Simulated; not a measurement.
**CH6O2Si: one molecule under many settings**

How do the results and run time of CH6O2Si respond when the settings are drawn wide?

Method: the settings change from run to run; program: unnamed code, Gaussian basis.

## Step 1: The molecule

The structure was relaxed beforehand with PBE0-D4 in a triple-zeta def2 set.

SMILES `OCO[SiH3]`, 10 atoms, charge 0, spin multiplicity 1.

Atoms are counted from 1 here; the program's logs count them from 0.

Bond lengths: O1–C2 1.381 Å, O1–H5 0.962 Å, C2–O3 1.405 Å, C2–H6 1.101 Å, C2–H7 1.095 Å, O3–Si4 1.645 Å, Si4–H8 1.480 Å, Si4–H9 1.489 Å, Si4–H10 1.490 Å. Angles: C2–O1–H5 108.3°, O1–C2–O3 110.1°, O1–C2–H6 111.6°, O1–C2–H7 106.1°, O3–C2–H6 108.9°, O3–C2–H7 110.7°, H6–C2–H7 109.4°, C2–O3–Si4 124.2°, O3–Si4–H8 106.4°, O3–Si4–H9 110.7°, O3–Si4–H10 110.9°, H8–Si4–H9 110.6°, H8–Si4–H10 110.2°, H9–Si4–H10 108.1°.

## Step 2: wPBEh/def2-TZVPP

Options: multiplicity 3, finite nuclei.

File in.yaml:

```yaml
crystal:
  periodic: [false, false, false]
  atoms:
    - {symbol: O, position_ang: [0.863681, 1.105979, -1.833044]}
    - {symbol: C, position_ang: [0.545707, 0.829062, -0.517888]}
    - {symbol: O, position_ang: [-0.132726, -0.398728, -0.432623]}
    - {symbol: Si, position_ang: [-0.562717, -1.122374, 0.981169]}
    - {symbol: H, position_ang: [0.045416, 1.170088, -2.334717]}
    - {symbol: H, position_ang: [-0.085889, 1.616942, -0.078214]}
    - {symbol: H, position_ang: [1.497732, 0.783024, 0.022068]}
    - {symbol: H, position_ang: [-1.233774, -2.388962, 0.613607]}
    - {symbol: H, position_ang: [0.636277, -1.390490, 1.822174]}
    - {symbol: H, position_ang: [-1.490708, -0.255639, 1.760470]}
basis:
  gaussian: {orbitals: def2-TZVPP, nuclear_model: gaussian}
magnetization: {spin_polarized: true, initial_magnetization: 2}
hamiltonian: {xc: {name: wPBEh}}
output: {forces: true}
```

Command:

```sh
$ dft run in.yaml --threads 2 --pin off --events-out ev --progress --plain --max-ram 4352MiB
```

Standard output (excerpt; [...] marks lines left out):

```text
Functional definition: wPBEh
  name "wPBEh"
  cite "Heyd, Scuseria & Ernzerhof, J. Chem. Phys. 118, 8207 (2003) doi:10.1063/1.1564060"
  cite "Krukau, Vydrov, Izmaylov & Scuseria, J. Chem. Phys. 125, 224106 (2006) doi:10.1063/1.2404663"
  cite "Heyd & Scuseria, J. Chem. Phys. 120, 7274 (2004) doi:10.1063/1.1668634"
  cite "Ernzerhof & Perdew, J. Chem. Phys. 109, 3313 (1998) doi:10.1063/1.476928"
  cite "Perdew, Burke & Ernzerhof, Phys. Rev. Lett. 77, 3865 (1996) doi:10.1103/PhysRevLett.77.3865"
  parent pbe
[...]
1127 factors; their error is unknown
108 factors; integrals over basis functions are off by at most 8.1e-7 eV
[...]
mean field -13094.63886873 eV, -481.2191025607 hartree, gradient 2.8e-5 eV, S^2 2.006997; 6 other end points of the search recorded, 0 dependent functions left out
[...]
reference -13094.63891643 eV, -481.2191043137 hartree; 22, 20 occupied and 197, 199 virtual orbitals, 1127 factors
Total energy: -13094.63891643 eV, -481.2191043137 hartree
Atom 0 at     0.863681     1.105979    -1.833044 Å, force    -0.266300     0.164885     0.135204 eV/Å
Atom 1 at     0.545707     0.829062    -0.517888 Å, force     0.496240    -0.013262    -1.366176 eV/Å
Atom 2 at    -0.132726    -0.398728    -0.432623 Å, force     0.946152     1.740204    -2.022698 eV/Å
Atom 3 at    -0.562717    -1.122374     0.981169 Å, force    -1.494779    -2.611434     2.908105 eV/Å
Atom 4 at     0.045416     1.170088    -2.334717 Å, force     0.116736    -0.019784    -0.078894 eV/Å
Atom 5 at    -0.085889     1.616942    -0.078214 Å, force    -0.132124    -0.172813     0.258746 eV/Å
Atom 6 at     1.497732     0.783024     0.022068 Å, force    -0.142082    -0.121775     0.329012 eV/Å
Atom 7 at    -1.233774    -2.388962     0.613607 Å, force     0.096488     0.238606    -0.449755 eV/Å
Atom 8 at     0.636277    -1.390490     1.822174 Å, force     0.362229     0.359753     0.113624 eV/Å
Atom 9 at    -1.490708    -0.255639     1.760470 Å, force     0.017439     0.435619     0.172830 eV/Å
Dipole moment:     0.075597     0.623038    -0.331640 e Å
```

It took 19 s on 2 threads of Arm Neoverse V1, shared host; peak memory 0.69 GiB.

Largest force 4.185 eV/Å, dipole 3.41 D, ⟨S²⟩ 2.007.

## Step 3: SPW92/def2-SVP

Set apart from the defaults: charge +1, multiplicity 2, density fitting with cc-pVTZ-jkfit, high accuracy.

in.yaml: that of step 2 with these lines changed.

```diff
@@ -14,5 +14,6 @@
 basis:
-  gaussian: {orbitals: def2-TZVPP, nuclear_model: gaussian}
-magnetization: {spin_polarized: true, initial_magnetization: 2}
-hamiltonian: {xc: {name: wPBEh}}
-output: {forces: true}
+  gaussian: {orbitals: def2-SVP, fitting: {mean_field: cc-pVTZ-jkfit}}
+total_charge: 1
+magnetization: {spin_polarized: true, initial_magnetization: 1}
+hamiltonian: {xc: {name: SPW92}}
+accuracy: high
```

Launched as before.

Standard output:

```text
Functional definition: SPW92
  name "SPW92"
  cite "Dirac, Proc. Camb. Phil. Soc. 26, 376 (1930) doi:10.1017/S0305004100016108"
  cite "Slater, Phys. Rev. 81, 385 (1951) doi:10.1103/PhysRev.81.385"
  cite "Perdew & Wang, Phys. Rev. B 45, 13244 (1992) doi:10.1103/PhysRevB.45.13244"
  exchange = slater_x
  correlation = pw_c
538 factors; integrals over basis functions are off by at most 1.1e-1 eV
mean field evaluation 1: about -12998.6047 eV, gradient 6.7e1 eV
mean field evaluation 2: about -12648.4558 eV, gradient 2.2e2 eV
mean field evaluation 4: about -13007.1623 eV, gradient 4.6e1 eV
mean field evaluation 8: about -13018.5789 eV, gradient 3.3e0 eV
mean field evaluation 16: about -13018.6877 eV, gradient 1.0e-2 eV
mean field evaluation 32: about -13018.5121 eV, gradient 2.0e0 eV
mean field -13018.68774764 eV, -478.4279503424 hartree, gradient 4.9e-8 eV, S^2 0.751331; 5 other end points of the search recorded, 0 dependent functions left out
reference -13018.68775103 eV, -478.4279504668 hartree; 21, 20 occupied and 69, 70 virtual orbitals, 538 factors
Total energy: -13018.68775103 eV, -478.4279504668 hartree
```

Wall time 2.7 s (2 threads of Arm Neoverse V1, shared host).

⟨S²⟩ 0.751.

## Step 4: RPBE/def2-mTZVP

Set apart from the defaults: charge +1, multiplicity 2, coordinates scaled by 1.05, D4 dispersion.

File in.yaml:

```yaml
crystal:
  periodic: [false, false, false]
  atoms:
    - {symbol: O, position_ang: [0.906865, 1.161278, -1.924696]}
    - {symbol: C, position_ang: [0.572993, 0.870515, -0.543783]}
    - {symbol: O, position_ang: [-0.139362, -0.418664, -0.454254]}
    - {symbol: Si, position_ang: [-0.590853, -1.178493, 1.030227]}
    - {symbol: H, position_ang: [0.047687, 1.228592, -2.451453]}
    - {symbol: H, position_ang: [-0.090184, 1.697789, -0.082124]}
    - {symbol: H, position_ang: [1.572619, 0.822175, 0.023171]}
    - {symbol: H, position_ang: [-1.295463, -2.508410, 0.644288]}
    - {symbol: H, position_ang: [0.668091, -1.460015, 1.913282]}
    - {symbol: H, position_ang: [-1.565244, -0.268421, 1.848494]}
basis:
  gaussian: {orbitals: def2-mTZVP}
total_charge: 1
magnetization: {spin_polarized: true, initial_magnetization: 1}
hamiltonian: {xc: {name: RPBE}, dispersion: d4}
```

The command is unchanged.

Standard output:

```text
Functional definition: RPBE
  name "RPBE"
  cite "Hammer, Hansen & Nørskov, Phys. Rev. B 59, 7413 (1999) doi:10.1103/PhysRevB.59.7413"
  cite "Perdew, Burke & Ernzerhof, Phys. Rev. Lett. 77, 3865 (1996) doi:10.1103/PhysRevLett.77.3865"
  parameter kappa = 0.804
  parameter beta = 0.06672455060314922
  exchange = rpbe_x(kappa = kappa, mu = beta*pi^2/3)
  correlation = pbe_c(beta = beta)
966 factors; their error is unknown
mean field evaluation 1: about -13075.4580 eV, gradient 7.4e1 eV
mean field evaluation 2: about -12673.9744 eV, gradient 2.2e2 eV
mean field evaluation 4: about -13084.8569 eV, gradient 4.8e1 eV
mean field evaluation 8: about -13097.7147 eV, gradient 3.4e0 eV
mean field evaluation 16: about -13097.7792 eV, gradient 2.0e-1 eV
mean field evaluation 32: about -13097.6267 eV, gradient 1.9e0 eV
mean field -13097.77940135 eV, -481.3345150057 hartree, gradient 6.4e-5 eV, S^2 0.752809; 5 other end points of the search recorded, 0 dependent functions left out
reference -13097.77944431 eV, -481.3345165845 hartree; 21, 20 occupied and 86, 87 virtual orbitals, 966 factors
Total energy: -13098.27328950 eV, -481.3526650606 hartree
```

It took 4.9 s on 2 threads of Arm Neoverse V1, shared host.

⟨S²⟩ 0.753.

## Step 5: wB97X-V/cc-pVTZ-DK

This run has charge +1, multiplicity 2, high accuracy.

File in.yaml:

```yaml
crystal:
  periodic: [false, false, false]
  atoms:
    - {symbol: O, position_ang: [0.863681, 1.105979, -1.833044]}
    - {symbol: C, position_ang: [0.545707, 0.829062, -0.517888]}
    - {symbol: O, position_ang: [-0.132726, -0.398728, -0.432623]}
    - {symbol: Si, position_ang: [-0.562717, -1.122374, 0.981169]}
    - {symbol: H, position_ang: [0.045416, 1.170088, -2.334717]}
    - {symbol: H, position_ang: [-0.085889, 1.616942, -0.078214]}
    - {symbol: H, position_ang: [1.497732, 0.783024, 0.022068]}
    - {symbol: H, position_ang: [-1.233774, -2.388962, 0.613607]}
    - {symbol: H, position_ang: [0.636277, -1.390490, 1.822174]}
    - {symbol: H, position_ang: [-1.490708, -0.255639, 1.760470]}
basis:
  gaussian: {orbitals: cc-pVTZ-DK}
total_charge: 1
magnetization: {spin_polarized: true, initial_magnetization: 1}
hamiltonian: {xc: {name: wB97X-V}}
accuracy: high
```

The command is unchanged.

Standard output (excerpt; [...] marks lines left out):

```text
Functional definition: wB97X-V
  name "wB97X-V"
  cite "Mardirossian & Head-Gordon, Phys. Chem. Chem. Phys. 16, 9904 (2014) doi:10.1039/C3CP54374A"
  cite "Becke, J. Chem. Phys. 107, 8554 (1997) doi:10.1063/1.475007"
  cite "Vydrov & Van Voorhis, J. Chem. Phys. 133, 244103 (2010) doi:10.1063/1.3521275"
[...]
      + integral(e_c_pw_opposite_spin*poly(b97_u_opposite, cos0, cos1)) + vv10(b, c)
3764 factors; integrals over basis functions are off by at most 4.4e-9 eV
450 factors; integrals over basis functions are off by at most 2.5e-9 eV
[...]
mean field -13115.55186999 eV, -481.9876411817 hartree, gradient 6.8e-8 eV, S^2 0.756201; 4 other end points of the search recorded, 0 dependent functions left out
reference -13115.55186980 eV, -481.9876411749 hartree; 21, 20 occupied and 187, 188 virtual orbitals, 3764 factors
Total energy: -13115.55186980 eV, -481.9876411749 hartree
Relativity: scalar
```

Wall time 2.4 min (2 threads of Arm Neoverse V1, shared host); peak memory 1.9 GiB.

⟨S²⟩ 0.756.

## Step 6: r2SCAN0/def2-mTZVPP

This run has D4 dispersion.

in.yaml: that of step 5 with these lines changed.

```diff
@@ -14,6 +14,3 @@
 basis:
-  gaussian: {orbitals: cc-pVTZ-DK}
-total_charge: 1
-magnetization: {spin_polarized: true, initial_magnetization: 1}
-hamiltonian: {xc: {name: wB97X-V}}
-accuracy: high
+  gaussian: {orbitals: def2-mTZVPP}
+hamiltonian: {xc: {name: r2SCAN0}, dispersion: d4}
```

Launched as before.

Standard output (excerpt; [...] marks lines left out):

```text
Functional definition: r2SCAN0
  name "r2SCAN0"
  cite "Bursch, Neugebauer, Ehlert & Grimme, J. Chem. Phys. 156, 134105 (2022) doi:10.1063/5.0086040"
  cite "Furness, Kaplan, Ning, Perdew & Sun, J. Phys. Chem. Lett. 11, 8208 (2020) doi:10.1021/acs.jpclett.0c02405"
  cite "Furness, Kaplan, Ning, Perdew & Sun, J. Phys. Chem. Lett. 11, 9248 (2020) doi:10.1021/acs.jpclett.0c03077"
  parent r2scan
[...]
1092 factors; their error is unknown
[...]
mean field -13104.82892046 eV, -481.5935800549 hartree, gradient 2.1e-5 eV, S^2 0.000000; 0 other end points of the search recorded, 0 dependent functions left out
reference -13104.82892915 eV, -481.5935803743 hartree; 21, 21 occupied and 103, 103 virtual orbitals, 1092 factors
Total energy: -13104.87419732 eV, -481.5952439488 hartree
```

Run time: 3.2 s. Hardware: 2 threads of Arm Neoverse V1, shared host.

## Step 7: PBE/cc-pVTZ

This run has atoms shaken by 0.08 Å, density fitting with cc-pVTZ-jkfit, D4 dispersion.

File in.yaml:

```yaml
crystal:
  periodic: [false, false, false]
  atoms:
    - {symbol: O, position_ang: [0.939825, 1.005189, -1.948333]}
    - {symbol: C, position_ang: [0.473086, 0.808419, -0.642300]}
    - {symbol: O, position_ang: [-0.151581, -0.224606, -0.513281]}
    - {symbol: Si, position_ang: [-0.566023, -1.096902, 1.131174]}
    - {symbol: H, position_ang: [-0.081319, 1.097247, -2.277489]}
    - {symbol: H, position_ang: [-0.186223, 1.667689, -0.087763]}
    - {symbol: H, position_ang: [1.413841, 0.709674, -0.126629]}
    - {symbol: H, position_ang: [-1.207678, -2.348199, 0.597135]}
    - {symbol: H, position_ang: [0.554345, -1.205054, 1.810733]}
    - {symbol: H, position_ang: [-1.513929, -0.316913, 1.685087]}
basis:
  gaussian: {orbitals: cc-pVTZ, fitting: {mean_field: cc-pVTZ-jkfit}}
hamiltonian: {xc: {name: PBE}, dispersion: d4}
```

Same command.

Standard output:

```text
Functional definition: PBE
  name "PBE"
  cite "Perdew, Burke & Ernzerhof, Phys. Rev. Lett. 77, 3865 (1996) doi:10.1103/PhysRevLett.77.3865"
  parent pbe
  parameter kappa = 0.804
  parameter beta = 0.06672455060314922
  exchange = pbe_x(kappa = kappa, mu = beta*pi^2/3)
  correlation = pbe_c(beta = beta)
538 factors; integrals over basis functions are off by at most 7.3e-1 eV
mean field evaluation 1: about -13086.6270 eV, gradient 7.2e1 eV
mean field evaluation 2: about -12980.3107 eV, gradient 2.2e2 eV
mean field evaluation 4: about -13095.8926 eV, gradient 1.6e1 eV
mean field evaluation 8: about -13096.3537 eV, gradient 1.6e-1 eV
mean field evaluation 16: about -13096.3521 eV, gradient 4.5e-5 eV
mean field -13096.35211857 eV, -481.2820633313 hartree, gradient 4.5e-5 eV, S^2 0.000000; 0 other end points of the search recorded, 0 dependent functions left out
reference -13096.35215976 eV, -481.2820648448 hartree; 21, 21 occupied and 187, 187 virtual orbitals, 538 factors
Total energy: -13096.50837326 eV, -481.2878055850 hartree
```

Wall time 2 s (2 threads of Arm Neoverse V1, shared host).

## Step 8: wB97X/def2-SVPD

File in.yaml:

```yaml
crystal:
  periodic: [false, false, false]
  atoms:
    - {symbol: O, position_ang: [0.863681, 1.105979, -1.833044]}
    - {symbol: C, position_ang: [0.545707, 0.829062, -0.517888]}
    - {symbol: O, position_ang: [-0.132726, -0.398728, -0.432623]}
    - {symbol: Si, position_ang: [-0.562717, -1.122374, 0.981169]}
    - {symbol: H, position_ang: [0.045416, 1.170088, -2.334717]}
    - {symbol: H, position_ang: [-0.085889, 1.616942, -0.078214]}
    - {symbol: H, position_ang: [1.497732, 0.783024, 0.022068]}
    - {symbol: H, position_ang: [-1.233774, -2.388962, 0.613607]}
    - {symbol: H, position_ang: [0.636277, -1.390490, 1.822174]}
    - {symbol: H, position_ang: [-1.490708, -0.255639, 1.760470]}
basis:
  gaussian: {orbitals: def2-SVPD}
hamiltonian: {xc: {name: wB97X}}
```

Same command.

Standard output (excerpt; [...] marks lines left out):

```text
Functional definition: wB97X
  name "wB97X"
  cite "Chai & Head-Gordon, J. Chem. Phys. 128, 084106 (2008) doi:10.1063/1.2834918"
  cite "Becke, J. Chem. Phys. 107, 8554 (1997) doi:10.1063/1.475007"
[...]
  # The coefficients of nought are those of the uniform gas.
[...]
      + exact_x_lr(omega)
[...]
      + integral(e_c_pw_opposite_spin*poly(b97_u_opposite, 1, cos1, cos2, cos3, cos4))
1160 factors; their error is unknown
506 factors; integrals over basis functions are off by at most 9.2e-6 eV
[...]
mean field -13099.49588809 eV, -481.3975947300 hartree, gradient 2.7e-5 eV, S^2 0.000000; 0 other end points of the search recorded, 0 dependent functions left out
reference -13099.49584839 eV, -481.3975932710 hartree; 21, 21 occupied and 117, 117 virtual orbitals, 1160 factors
Total energy: -13099.49584839 eV, -481.3975932710 hartree
```

It took 6 s on 2 threads of Arm Neoverse V1, shared host.

## Step 9: r2SCANh/def2-TZVPD

Options: unrestricted orbitals, density fitting with def2-universal-jkfit, a grid of angular degree 23.

in.yaml: that of step 8 with these lines changed.

```diff
@@ -14,3 +14,4 @@
 basis:
-  gaussian: {orbitals: def2-SVPD}
-hamiltonian: {xc: {name: wB97X}}
+  gaussian: {orbitals: def2-TZVPD, fitting: {mean_field: def2-universal-jkfit}, final_grid: {core_spheres: 8, valence_spheres: 7, degree: 23}}
+magnetization: {spin_polarized: true, initial_magnetization: 0}
+hamiltonian: {xc: {name: r2SCANh}}
```

Same command.

Standard output (excerpt; [...] marks lines left out):

```text
Functional definition: r2SCANh
  name "r2SCANh"
  cite "Bursch, Neugebauer, Ehlert & Grimme, J. Chem. Phys. 156, 134105 (2022) doi:10.1063/5.0086040"
  cite "Furness, Kaplan, Ning, Perdew & Sun, J. Phys. Chem. Lett. 11, 8208 (2020) doi:10.1021/acs.jpclett.0c02405"
  cite "Furness, Kaplan, Ning, Perdew & Sun, J. Phys. Chem. Lett. 11, 9248 (2020) doi:10.1021/acs.jpclett.0c03077"
  parent r2scan
[...]
465 factors; integrals over basis functions are off by at most 8.8e-1 eV
[...]
mean field -13105.73965278 eV, -481.6270488501 hartree, gradient 8.0e-5 eV, S^2 0.000000; 0 other end points of the search recorded, 0 dependent functions left out
reference -13105.73967164 eV, -481.6270495433 hartree; 21, 21 occupied and 193, 193 virtual orbitals, 465 factors
Total energy: -13105.73967164 eV, -481.6270495433 hartree
```

Wall time 6 s (2 threads of Arm Neoverse V1, shared host).

⟨S²⟩ 0.000.

## Step 10: wPBEh/cc-pVTZ-DK

This run has charge -1, multiplicity 2.

in.yaml: that of step 9 with these lines changed.

```diff
@@ -14,4 +14,5 @@
 basis:
-  gaussian: {orbitals: def2-TZVPD, fitting: {mean_field: def2-universal-jkfit}, final_grid: {core_spheres: 8, valence_spheres: 7, degree: 23}}
-magnetization: {spin_polarized: true, initial_magnetization: 0}
-hamiltonian: {xc: {name: r2SCANh}}
+  gaussian: {orbitals: cc-pVTZ-DK}
+total_charge: -1
+magnetization: {spin_polarized: true, initial_magnetization: 1}
+hamiltonian: {xc: {name: wPBEh}}
```

The command is unchanged.

Standard output (excerpt; [...] marks lines left out):

```text
Functional definition: wPBEh
  name "wPBEh"
  cite "Heyd, Scuseria & Ernzerhof, J. Chem. Phys. 118, 8207 (2003) doi:10.1063/1.1564060"
  cite "Krukau, Vydrov, Izmaylov & Scuseria, J. Chem. Phys. 125, 224106 (2006) doi:10.1063/1.2404663"
  cite "Heyd & Scuseria, J. Chem. Phys. 120, 7274 (2004) doi:10.1063/1.1668634"
  cite "Ernzerhof & Perdew, J. Chem. Phys. 109, 3313 (1998) doi:10.1063/1.476928"
  cite "Perdew, Burke & Ernzerhof, Phys. Rev. Lett. 77, 3865 (1996) doi:10.1103/PhysRevLett.77.3865"
  parent pbe
[...]
1153 factors; their error is unknown
108 factors; integrals over basis functions are off by at most 8.2e-7 eV
[...]
mean field -13118.92147857 eV, -482.1114720130 hartree, gradient 3.5e-5 eV, S^2 0.752021; 3 other end points of the search recorded, 0 dependent functions left out
reference -13118.92152500 eV, -482.1114737195 hartree; 22, 21 occupied and 186, 187 virtual orbitals, 1153 factors
Total energy: -13118.92152500 eV, -482.1114737195 hartree
Relativity: scalar
```

It took 12 s on 2 threads of Arm Neoverse V1, shared host; peak memory 0.63 GiB.

⟨S²⟩ 0.752.

## Step 11: The runs in one table

| level | charge | multiplicity | geometry | functions | energy (eV) | time |
| --- | --- | --- | --- | --- | --- | --- |
| wPBEh/def2-TZVPP | 0 | 3 | relaxed | 219 | -13094.639 | 19 s |
| SPW92/def2-SVP | 1 | 2 | relaxed | 90 | -13018.688 | 2.7 s |
| RPBE/def2-mTZVP | 1 | 2 | scaled | 107 | -13098.273 | 4.9 s |
| wB97X-V/cc-pVTZ-DK | 1 | 2 | relaxed | 208 | -13115.552 | 2.4 min |
| r2SCAN0/def2-mTZVPP | 0 | 1 | relaxed | 124 | -13104.874 | 3.2 s |
| PBE/cc-pVTZ | 0 | 1 | shaken | 208 | -13096.508 | 2 s |
| wB97X/def2-SVPD | 0 | 1 | relaxed | 138 | -13099.496 | 6 s |
| r2SCANh/def2-TZVPD | 0 | 1 | relaxed | 214 | -13105.740 | 6 s |
| wPBEh/cc-pVTZ-DK | -1 | 2 | relaxed | 208 | -13118.922 | 12 s |

## Step 12: Summary of results

| quantity | value |
| --- | --- |
| runs | 9 |
| quickest | PBE/cc-pVTZ, 2 s |
| slowest | wB97X-V/cc-pVTZ-DK, 2.4 min |
| spread of total energies, same state and geometry | 6.2 eV |

**Reading.** wB97X-V/cc-pVTZ-DK took 73 times as long as PBE/cc-pVTZ. The jobs differ in tasks and options as well as level. The totals spread over 6 eV; they can't be compared across methods or bases.
